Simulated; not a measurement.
# Al2O3: random displacements

This session takes Al2O3 and sets out to compute energies and forces of randomly disturbed cells.

Computed with an electronic-structure code (DFT LDA, scalar-relativistic, plane waves, PAW, unless a step's input says otherwise).

**1. The starting structure**

The structure is hexagonal, space group P-6m2 (No. 187). Conventional cell: a = 2.838 Å, b = 2.838 Å, c = 9.340 Å, α = 90.00°, β = 90.00°, γ = 120.00°. Al (site symmetry 3m) has 6 O at 1.77 to 2.14 Å as nearest neighbours. Around O (site symmetry 3m) lie 3 Al at 1.77 Å. Around O (site symmetry -6m2) lie 6 Al at 2.14 Å.

As a file:

```
Al O
1.0
     2.83811    0.00000    0.00000
    -1.41905    2.45787    0.00000
     0.00000    0.00000    9.33995
Al O
2 3
Direct
  0.00000 0.00000 0.14696
  0.00000 0.00000 0.85304
  0.33333 0.66667 0.21842
  0.66667 0.33333 0.00000
  0.33333 0.66667 0.78158
```

It goes back to an entry of the Materials Project, which need not be the stable form.

It is the result of an earlier relaxation at this level (volume 13.03 Å³/atom; gap on the mesh: 5.18 eV).

**2. Setting up random displacements**

All atoms are moved at random with no net shift, in some cells together with a random strain.

**3. Point rms move = 0.170 Å**

Input file input.yaml:

```yaml
crystal:
  lattice:
    - [2.8053377593, -0.0075941628, 0.0385883912]
    - [-1.4092456176, 2.4703093356, -0.0094277984]
    - [0.126990807, 0.0374924288, 9.2808478768]
  atoms:
    - { symbol: Al, position: [0.0207370459, 0.055496327, 0.1367527705] }
    - { symbol: Al, position: [-0.0248203257, -0.0687240669, 0.8633289476] }
    - { symbol: O, position: [0.3985058789, 0.7018028232, 0.2141146299] }
    - { symbol: O, position: [0.6590236249, 0.2978148133, 0.0102526067] }
    - { symbol: O, position: [0.2798871094, 0.68027677, 0.7755510452] }
basis:
  ecutwfc: 420
kpoints:
  mp_grid: { grid: [12, 12, 4] }
hamiltonian:
  xc: lda
scf:
  occupations: { method: gaussian, width: 0.05 }
output:
  forces: true
  stress: true
  eigenvalues: true
```

Launch:

```console
dft run input.yaml --threads 1 --pin off --max-ram 2560MiB --backend cpu --events-out ev --progress --plain --runs-dir out
```

Output:

```text
Warning: RAYON_NUM_THREADS=1 ignored (pool sized by the plan → 1); use --threads N
Engine: dft, x86_64-unknown-linux-gnu
Pseudopotentials: kind: paw
Pseudopotential: Al, paw, valence charge 3, recommended cutoff 420 eV (normal), Al.paw
Pseudopotential: O, paw, valence charge 6, recommended cutoff 420 eV (normal), O.paw
Functional definition: SPW92
  exchange = slater_x
  correlation = pw_c
Crystal: 5 atoms, lattice volume = 64.204 Å³
Basis set: ecut = 420 eV, 1267 PW (Γ)
Bands: 17, of which v1, the nominal top of the filled ones, is band 12 counted from 1 (11 counted from 0)
Symmetry: 1 space group operations
Space group: P1 (ITA 1), of the structure as read, at distance tolerance 4.0e-5 Å
k-points: 292 of 576 (time reversal used)
Non-local potential: Al, projectors of the file, l = 0: 2, l = 1: 2, l = 2: 1
Non-local potential: O, projectors of the file, l = 0: 2, l = 1: 2, l = 2: 1
PAW form: soft (Blöchl's): semilocal exchange-correlation on the pseudo side does not see the compensation charge
PAW frozen core: Al, regenerated for the run's functional, and the local potential with it (the file was generated under x = pbe(κ = 0.804, μ = 0.2195149727645171), c = pbe(β = 0.06672455060314922))
PAW frozen core: O, regenerated for the run's functional, and the local potential with it (the file was generated under x = pbe(κ = 0.804, μ = 0.2195149727645171), c = pbe(β = 0.06672455060314922))
PAW one-centre angular grid: Al, 110 points (default); XC on 64 Gauss nodes
PAW one-centre angular grid: O, 110 points (default); XC on 64 Gauss nodes
Initial density: superposition of atomic densities (neutral atoms: chi_scale 0, normalization atom), corrected by the library's trained network
Initial wavefunctions: pseudopotential atomic-orbital guess
Functional: x = slater, c = lda
SCF iter   1: F=—  HF=-2696.985658 eV  |F-HF|=—  |Δ(HF+E_count)|=         —  Δρ=1.39e-2  dr2=1.24e-1  ethr=1.77e-3  ⟨swp⟩=8.5  Hψ=37361  notcnv=0
preconditioner: auto → none  [insulator: Δε(μ)=4.132 eV  Ē_g=16.050 eV  σ=0.050 eV  W_gap=1.00  n_scr=6 (ndim 8)  ℏωp=22.7 eV  f_vac=0.297  D(μ)=0.00/eV (n_scr^D=0)  ε∞_Penn≈3.0]
SCF iter   2: F=—  HF=-2696.952393 eV  |F-HF|=—  |Δ(HF+E_count)|=   3.33e-2  Δρ=7.32e-3  dr2=2.12e-2  ethr=5.15e-4  ⟨swp⟩=3.3  Hψ=13208  notcnv=0  defer=292
SCF iter   3: F=—  HF=-2696.947140 eV  |F-HF|=—  |Δ(HF+E_count)|=   5.25e-3  Δρ=1.99e-3  dr2=1.73e-3  ethr=8.84e-5  ⟨swp⟩=2.7  Hψ=9849  notcnv=0
automatic band count: iteration 3 solves 16 bands in place of 17: the levels show a gap, and the empty bands left out lie too high to hold charge; the band table lists the bands solved (type scf.n_extra_bands for more)
SCF iter   4: F=—  HF=-2696.947825 eV  |F-HF|=—  |Δ(HF+E_count)|=   6.84e-4  Δρ=1.11e-3  dr2=6.33e-4  ethr=7.20e-6  ⟨swp⟩=3.7  Hψ=12127  notcnv=0
SCF iter   5: F=—  HF=-2696.948237 eV  |F-HF|=—  |Δ(HF+E_count)|=   4.13e-4  Δρ=2.10e-4  dr2=1.76e-5  ethr=2.64e-6  ⟨swp⟩=3.5  Hψ=10582  notcnv=0
SCF iter   6: F=—  HF=-2696.948260 eV  |F-HF|=—  |Δ(HF+E_count)|=   2.28e-5  Δρ=6.04e-5  dr2=1.48e-6  ethr=7.32e-8  ⟨swp⟩=2.1  Hψ=8471  notcnv=0
SCF iter   7: F=—  HF=-2696.948263 eV  |F-HF|=—  |Δ(HF+E_count)|=   2.83e-6  Δρ=1.61e-5  dr2=1.41e-7  ethr=6.17e-9  ⟨swp⟩=2.6  Hψ=9017  notcnv=0
SCF iter   8: F=-2696.948263 eV  HF=-2696.948263 eV  |F-HF|=1.43e-9  |Δ(HF+E_count)|=   3.05e-8  Δρ=5.23e-6  dr2=1.48e-8  ethr=4.17e-10  ⟨swp⟩=9.3  Hψ=26136  notcnv=0
SCF 1 converged in 8 iterations: F = -2696.948263 eV  dr2 = 1.48e-8
SCF converged after 8 iterations
Free energy (F): -2696.948263 eV
Harris-Foulkes:  -2696.948263 eV  (|F-HF|=1.43e-9)
Internal energy: -2696.948263 eV  (E = F + TS)
E sigma→0 (E₀):  -2696.948263 eV
Fermi energy:    3.883029 eV
--- Per-component energies (eV) ---
  E_band       = -113.664520
  E_kinetic    = 589.736154
  E_local      = -2755.470508  (includes V_loc(G=0)·N_el)
  E_nonlocal   = 171.694720
  E_hartree    = 1173.800434
  E_xc         = -302.016812
  E_vxc        = -345.761383  (∫ρ·V_xc dr)
  E_paw        = -1330.876941  (= ΣΔE_a)
  E_vpaw       = -121.473200  (= ΣTr[D̂ρ^β])
  E_aug_tail   = 0.007656  (compensation charges beyond the density's cutoff)
  E_ewald      = -244.225163
  E_core_change = 0.402198  (= ΣΔE_core)
  E_smearing   = -0.000000  (= −TS)
  E_closure    = -0.000000  (closes the sum)
  Σ components = -2696.948263   (vs F -2696.948263, Δ=0.00e0)
--- Forces (eV/Å), atoms counted from 1 ---
  atom   1  Al     2.63818194     0.46064734     3.49645146
  atom   2  Al    -5.47977536     2.90567254    -1.16428634
  atom   3  O     -2.82491326    -0.82252850     0.16769865
  atom   4  O     -0.10715621     0.69460569    -2.62734113
  atom   5  O      5.77361085    -3.23837315     0.12748414
  max |Σ_I F_I| component: 5.20e-5 eV/Å
--- Stress (GPa, compression-positive) ---
       10.280284      -1.217987     -18.204868
       -1.217986       3.632799       5.178512
      -18.204866       5.178513      14.038158
  P = ⅓ Tr σ = 9.3171 GPa (93.171 kbar)
--- Band table (eV; the first three rows and the last of 292) ---
  k-point 0: bands = ["-18.3483", "-15.6493", "-14.6411", "-4.3736", "-1.2256", "-0.9652", "-0.2973", "0.5743", "0.9327", "1.3236", "1.4343", "1.7414", "5.9281", "9.0306", "10.2282", "11.4908"]
  k-point 1: bands = ["-18.3483", "-15.6494", "-14.6410", "-4.3747", "-1.2257", "-0.9652", "-0.2855", "0.5738", "0.9327", "1.3100", "1.4334", "1.7394", "5.9503", "9.0134", "10.1481", "11.6242"]
  k-point 2: bands = ["-18.3483", "-15.6496", "-14.6408", "-4.3760", "-1.2259", "-0.9654", "-0.2738", "0.5732", "0.9326", "1.2956", "1.4325", "1.7375", "5.9725", "8.9951", "10.0804", "11.7496"]
  k-point 291: bands = ["-16.6241", "-14.4520", "-14.0827", "-6.1792", "-4.3826", "-2.7828", "-2.0699", "-1.1306", "0.2365", "0.6771", "0.9324", "1.3931", "8.4475", "9.9729", "10.8210", "12.8729"]
```

Wall time 30 s (1 thread of Intel Xeon Platinum 8259CL at 2.50GHz (Skylake/Cascade Lake), shared host); peak memory 0.62 GiB.

**4. Point rms move = 0.107 Å**

Input file input.yaml:

```yaml
crystal:
  lattice:
    - [2.7786438656, 0.089311471, -0.0314939881]
    - [-1.3119759301, 2.2984757317, 0.0366798572]
    - [-0.1036437861, 0.0795451333, 9.4350288394]
  atoms:
    - { symbol: Al, position: [-0.0226469627, -0.0498298953, 0.142742423] }
    - { symbol: Al, position: [-0.0075910512, -0.0081853423, 0.8565399962] }
    - { symbol: O, position: [0.3530381163, 0.7328680154, 0.2184002747] }
    - { symbol: O, position: [0.6771160302, 0.3099520593, -0.0029583983] }
    - { symbol: O, position: [0.3334172006, 0.6818618296, 0.7852757044] }
basis:
  ecutwfc: 420
kpoints:
  mp_grid: { grid: [12, 12, 4] }
hamiltonian:
  xc: lda
scf:
  occupations: { method: gaussian, width: 0.05 }
output:
  forces: true
  stress: true
  eigenvalues: true
  write_density: true
  write_potential: true
  elf: true
  volumetric_format: npy
```

Launch:

```console
dft run input.yaml --threads 1 --pin off --max-ram 2560MiB --backend cpu --events-out ev --progress --plain --runs-dir out
```

Output:

```text
Warning: RAYON_NUM_THREADS=1 ignored (pool sized by the plan → 1); use --threads N
[... 7 set-up lines as earlier in the session ...]
Crystal: 5 atoms, lattice volume = 61.351 Å³
Basis set: ecut = 420 eV, 1219 PW (Γ)
Bands: 17, of which v1, the nominal top of the filled ones, is band 12 counted from 1 (11 counted from 0)
[... 1 set-up line as earlier in the session ...]
Space group: P1 (ITA 1), of the structure as read, at distance tolerance 3.9e-5 Å
k-points: 292 of 576 (time reversal used)
[... 10 set-up lines as earlier in the session ...]
SCF iter   1: F=—  HF=-2697.509831 eV  |F-HF|=—  |Δ(HF+E_count)|=         —  Δρ=1.46e-2  dr2=1.21e-1  ethr=1.77e-3  ⟨swp⟩=8.4  Hψ=37089  notcnv=0
preconditioner: auto → none  [insulator: Δε(μ)=5.779 eV  Ē_g=16.810 eV  σ=0.050 eV  W_gap=1.00  n_scr=6 (ndim 8)  ℏωp=23.2 eV  f_vac=0.301  D(μ)=0.00/eV (n_scr^D=0)  ε∞_Penn≈2.9]
SCF iter   2: F=—  HF=-2697.475878 eV  |F-HF|=—  |Δ(HF+E_count)|=   3.40e-2  Δρ=6.71e-3  dr2=1.48e-2  ethr=5.05e-4  ⟨swp⟩=3.1  Hψ=13400  notcnv=0  defer=292
SCF iter   3: F=—  HF=-2697.471719 eV  |F-HF|=—  |Δ(HF+E_count)|=   4.16e-3  Δρ=1.74e-3  dr2=9.88e-4  ethr=6.16e-5  ⟨swp⟩=2.3  Hψ=9438  notcnv=0  defer=292
SCF iter   4: F=—  HF=-2697.472647 eV  |F-HF|=—  |Δ(HF+E_count)|=   9.29e-4  Δρ=9.61e-4  dr2=4.62e-4  ethr=4.12e-6  ⟨swp⟩=3.9  Hψ=12510  notcnv=0  defer=292
SCF iter   5: F=—  HF=-2697.472815 eV  |F-HF|=—  |Δ(HF+E_count)|=   1.68e-4  Δρ=1.26e-4  dr2=8.29e-6  ethr=1.92e-6  ⟨swp⟩=3.2  Hψ=10819  notcnv=0  defer=292
SCF iter   6: F=—  HF=-2697.472826 eV  |F-HF|=—  |Δ(HF+E_count)|=   1.11e-5  Δρ=4.59e-5  dr2=8.55e-7  ethr=3.45e-8  ⟨swp⟩=2.5  Hψ=8807  notcnv=0  defer=292
SCF iter   7: F=-2697.472828 eV  HF=-2697.472828 eV  |F-HF|=8.90e-10  |Δ(HF+E_count)|=   2.11e-6  Δρ=1.08e-5  dr2=3.46e-8  ethr=4.17e-10  ⟨swp⟩=18.7  Hψ=49544  notcnv=0
SCF 1 converged in 7 iterations: F = -2697.472828 eV  dr2 = 3.46e-8
SCF converged after 7 iterations
Free energy (F): -2697.472828 eV
Harris-Foulkes:  -2697.472828 eV  (|F-HF|=8.90e-10)
Internal energy: -2697.472828 eV  (E = F + TS)
E sigma→0 (E₀):  -2697.472828 eV
Fermi energy:    4.953354 eV
--- Per-component energies (eV) ---
  E_band       = -103.471616
  E_kinetic    = 595.909161
  E_local      = -2904.144470  (includes V_loc(G=0)·N_el)
  E_nonlocal   = 172.919347
  E_hartree    = 1251.266075
  E_xc         = -303.574971
  E_vxc        = -347.694048  (∫ρ·V_xc dr)
  E_paw        = -1332.327535  (= ΣΔE_a)
  E_vpaw       = -123.003502  (= ΣTr[D̂ρ^β])
  E_aug_tail   = 0.007759  (compensation charges beyond the density's cutoff)
  E_ewald      = -177.930392
  E_core_change = 0.402198  (= ΣΔE_core)
  E_smearing   = -0.000000  (= −TS)
  E_closure    = -0.000000  (closes the sum)
  Σ components = -2697.472828   (vs F -2697.472828, Δ=0.00e0)
--- Forces (eV/Å), atoms counted from 1 ---
  atom   1  Al    -4.27552193     3.17055828    -1.46417981
  atom   2  Al    -1.09450876     0.46478904     0.10427437
  atom   3  O      4.08981258    -3.77566752     1.77310032
  atom   4  O      0.35092907     0.84163318     0.56401752
  atom   5  O      0.92925869    -0.70128990    -0.97719560
  max |Σ_I F_I| component: 3.03e-5 eV/Å
--- Stress (GPa, compression-positive) ---
       30.803750     -11.551467       5.430443
      -11.551467      15.929222      -6.876084
        5.430443      -6.876086       8.993964
  P = ⅓ Tr σ = 18.5756 GPa (185.756 kbar)
--- Band table (eV; the first three rows and the last of 292) ---
  k-point 0: bands = ["-17.4742", "-15.8481", "-14.6644", "-3.7741", "-0.2593", "0.2457", "0.5753", "0.7524", "1.1623", "1.4689", "1.6289", "2.0108", "7.8674", "10.1938", "10.9428", "11.8203", "15.2279"]
  k-point 1: bands = ["-17.4741", "-15.8482", "-14.6643", "-3.7756", "-0.2477", "0.2460", "0.5751", "0.7524", "1.1624", "1.4658", "1.6164", "2.0110", "7.9254", "10.0714", "10.8372", "12.0880", "15.0203"]
  k-point 2: bands = ["-17.4741", "-15.8483", "-14.6642", "-3.7772", "-0.2360", "0.2463", "0.5748", "0.7524", "1.1625", "1.4621", "1.6041", "2.0110", "7.9884", "9.9417", "10.7815", "12.3224", "14.8120"]
  k-point 291: bands = ["-15.2249", "-14.2949", "-14.0127", "-4.9460", "-3.9907", "-2.5608", "-1.0512", "-0.9104", "0.1544", "0.7961", "1.3294", "1.4902", "10.4689", "11.1281", "11.3664", "12.9098", "15.2813"]
```

It took 39 s on 1 thread of Intel Xeon Platinum 8259CL at 2.50GHz (Skylake/Cascade Lake), shared host; peak memory 0.6 GiB.

Density in a lattice plane of the grid's cell (edges 2.78 and 9.44 Å, at 0.682 of the third edge), which holds O.

Values in e/Å³, 12 rows by 6 columns:
```
0.25 0.19 0.18 0.18 0.24 0.31
0.43 1.75 3.54 1.76 0.48 0.18
0.37 2.31 5.22 2.13 0.37 0.14
0.04 0.10 0.14 0.09 0.04 0.02
0.00 0.00 0.00 0.00 0.00 0.00
0.00 0.00 0.00 0.00 0.00 0.00
0.00 0.00 0.00 0.00 0.00 0.00
0.04 0.11 0.16 0.11 0.04 0.02
0.38 2.35 5.43 2.32 0.40 0.14
0.41 1.64 2.89 1.41 0.41 0.14
0.24 0.19 0.17 0.16 0.21 0.27
0.42 0.15 0.09 0.14 0.39 0.68
```
Columns run along the first of these edges and rows up along the second, over one cell in 6 and 12 even steps from the bottom left corner. Atoms in the plane (fractional): O at (0.35, 0.22), O at (0.33, 0.79).

ELF in the same plane.

Ten even steps from '0' (0.00) to '9' (0.84):
```
51000268
12442123
48999610
89649941
79989831
48998510
14665200
01221000
00000000
00000000
00000000
01221000
14665200
48999610
79989831
89759931
38998610
12332122
51000267
62000378
```
Columns run along the first of these edges and rows up along the second, over one cell in 8 and 20 even steps from the bottom left corner. Atoms in the plane (fractional): O at (0.35, 0.22), O at (0.33, 0.79).

Both are smooth fields of the valence electrons: close to the nuclei they are not physical.

The highest ELF values outside the cores: 0.86 beside O, off the lines to its neighbours, 0.7 Å from O; 0.86 on the O–Al line, 0.6 Å from O; 0.86 in the shell around O, 0.6 Å from O.

**5. rms move = 0.045 Å**

Input file input.yaml:

```yaml
crystal:
  lattice:
    - [2.8381078609, 0.0, 0.0]
    - [-1.4190539305, 2.4578735062, 0.0]
    - [0.0, 0.0, 9.339949059]
  atoms:
    - { symbol: Al, position: [-0.0153867272, -0.0115283577, 0.148051466] }
    - { symbol: Al, position: [0.0025969562, 0.0161206009, 0.8492362061] }
    - { symbol: O, position: [0.3469012412, 0.6610151027, 0.2187161349] }
    - { symbol: O, position: [0.680350425, 0.3436926042, -0.0001528089] }
    - { symbol: O, position: [0.3188714382, 0.6573667165, 0.7841490019] }
basis:
  ecutwfc: 420
kpoints:
  mp_grid: { grid: [12, 12, 4] }
hamiltonian:
  xc: lda
scf:
  occupations: { method: gaussian, width: 0.05 }
output:
  forces: true
  stress: true
  eigenvalues: true
```

Launch:

```console
dft run input.yaml --threads 1 --pin off --max-ram 2560MiB --backend cpu --events-out ev --progress --plain --runs-dir out
```

Output:

```text
Warning: RAYON_NUM_THREADS=1 ignored (pool sized by the plan → 1); use --threads N
[... 7 set-up lines as earlier in the session ...]
Crystal: 5 atoms, lattice volume = 65.153 Å³
Basis set: ecut = 420 eV, 1279 PW (Γ)
Bands: 17, of which v1, the nominal top of the filled ones, is band 12 counted from 1 (11 counted from 0)
[... 2 set-up lines as earlier in the session ...]
k-points: 292 of 576 (time reversal used)
[... 10 set-up lines as earlier in the session ...]
SCF iter   1: F=—  HF=-2698.450463 eV  |F-HF|=—  |Δ(HF+E_count)|=         —  Δρ=1.35e-2  dr2=1.10e-1  ethr=1.77e-3  ⟨swp⟩=8.3  Hψ=35353  notcnv=0
preconditioner: auto → none  [insulator: Δε(μ)=5.186 eV  Ē_g=16.061 eV  σ=0.050 eV  W_gap=1.00  n_scr=6 (ndim 8)  ℏωp=22.5 eV  f_vac=0.293  D(μ)=0.00/eV (n_scr^D=0)  ε∞_Penn≈3.0]
SCF iter   2: F=—  HF=-2698.423684 eV  |F-HF|=—  |Δ(HF+E_count)|=   2.68e-2  Δρ=6.94e-3  dr2=1.78e-2  ethr=4.59e-4  ⟨swp⟩=3.3  Hψ=12103  notcnv=0  defer=292
SCF iter   3: F=—  HF=-2698.418871 eV  |F-HF|=—  |Δ(HF+E_count)|=   4.81e-3  Δρ=1.52e-3  dr2=9.30e-4  ethr=7.42e-5  ⟨swp⟩=2.3  Hψ=9404  notcnv=0
automatic band count: iteration 3 solves 16 bands in place of 17: the levels show a gap, and the empty bands left out lie too high to hold charge; the band table lists the bands solved (type scf.n_extra_bands for more)
SCF iter   4: F=—  HF=-2698.419912 eV  |F-HF|=—  |Δ(HF+E_count)|=   1.04e-3  Δρ=9.44e-4  dr2=4.97e-4  ethr=3.87e-6  ⟨swp⟩=3.8  Hψ=12429  notcnv=0
SCF iter   5: F=—  HF=-2698.419900 eV  |F-HF|=—  |Δ(HF+E_count)|=   1.19e-5  Δρ=1.48e-4  dr2=8.43e-6  ethr=2.07e-6  ⟨swp⟩=2.4  Hψ=8202  notcnv=0
SCF iter   6: F=—  HF=-2698.419909 eV  |F-HF|=—  |Δ(HF+E_count)|=   8.45e-6  Δρ=4.09e-5  dr2=7.87e-7  ethr=3.51e-8  ⟨swp⟩=3.0  Hψ=10188  notcnv=0
SCF iter   7: F=-2698.419910 eV  HF=-2698.419910 eV  |F-HF|=1.38e-8  |Δ(HF+E_count)|=   9.90e-7  Δρ=1.55e-5  dr2=7.26e-8  ethr=4.17e-10  ⟨swp⟩=9.8  Hψ=27357  notcnv=0
SCF 1 converged in 7 iterations: F = -2698.419910 eV  dr2 = 7.26e-8
SCF converged after 7 iterations
Free energy (F): -2698.419910 eV
Harris-Foulkes:  -2698.419910 eV  (|F-HF|=1.38e-8)
Internal energy: -2698.419910 eV  (E = F + TS)
E sigma→0 (E₀):  -2698.419910 eV
Fermi energy:    4.505792 eV
--- Per-component energies (eV) ---
  E_band       = -104.125547
  E_kinetic    = 587.237108
  E_local      = -2730.428120  (includes V_loc(G=0)·N_el)
  E_nonlocal   = 170.633625
  E_hartree    = 1167.196514
  E_xc         = -301.179983
  E_vxc        = -344.774598  (∫ρ·V_xc dr)
  E_paw        = -1330.561093  (= ΣΔE_a)
  E_vpaw       = -121.203763  (= ΣTr[D̂ρ^β])
  E_aug_tail   = 0.007735  (compensation charges beyond the density's cutoff)
  E_ewald      = -261.727893
  E_core_change = 0.402198  (= ΣΔE_core)
  E_smearing   = -0.000000  (= −TS)
  E_closure    = -0.000000  (closes the sum)
  Σ components = -2698.419910   (vs F -2698.419910, Δ=0.00e0)
--- Forces (eV/Å), atoms counted from 1 ---
  atom   1  Al     1.41539327     0.41567959    -0.66397451
  atom   2  Al    -0.21363218    -1.41121958     1.44712362
  atom   3  O     -1.47352932    -0.38964297     0.34057011
  atom   4  O     -0.03892590    -0.17265739    -0.04930395
  atom   5  O      0.31071505     1.55783389    -1.07435982
  max |Σ_I F_I| component: 5.54e-5 eV/Å
--- Stress (GPa, compression-positive) ---
        1.804434       2.771142      -3.390015
        2.771143       3.916883      -3.379863
       -3.390014      -3.379861      -0.284076
  P = ⅓ Tr σ = 1.8124 GPa (18.124 kbar)
--- Band table (eV; the first three rows and the last of 292) ---
  k-point 0: bands = ["-16.9138", "-15.8996", "-14.3726", "-3.2158", "-0.4449", "-0.1200", "0.0831", "0.4455", "0.6636", "1.4558", "1.5539", "1.6259", "7.1370", "9.3852", "9.9004", "11.0699"]
  k-point 1: bands = ["-16.9138", "-15.8998", "-14.3724", "-3.2188", "-0.4291", "-0.1201", "0.0830", "0.4454", "0.6635", "1.4551", "1.5365", "1.6223", "7.2260", "9.0968", "10.0056", "11.2707"]
  k-point 2: bands = ["-16.9137", "-15.8999", "-14.3723", "-3.2220", "-0.4134", "-0.1200", "0.0832", "0.4453", "0.6635", "1.4545", "1.5182", "1.6204", "7.3297", "8.8624", "10.0527", "11.4751"]
  k-point 291: bands = ["-15.0728", "-14.5597", "-14.1453", "-4.4392", "-4.0819", "-2.7451", "-0.9335", "-0.4059", "-0.3305", "0.8173", "1.0167", "1.2521", "10.1266", "10.9391", "11.0955", "12.5925"]
```

Run time: 28 s. Hardware: 1 thread of Intel Xeon Platinum 8259CL at 2.50GHz (Skylake/Cascade Lake), shared host; peak memory 0.62 GiB.

(Continued in part 2 of 2.)
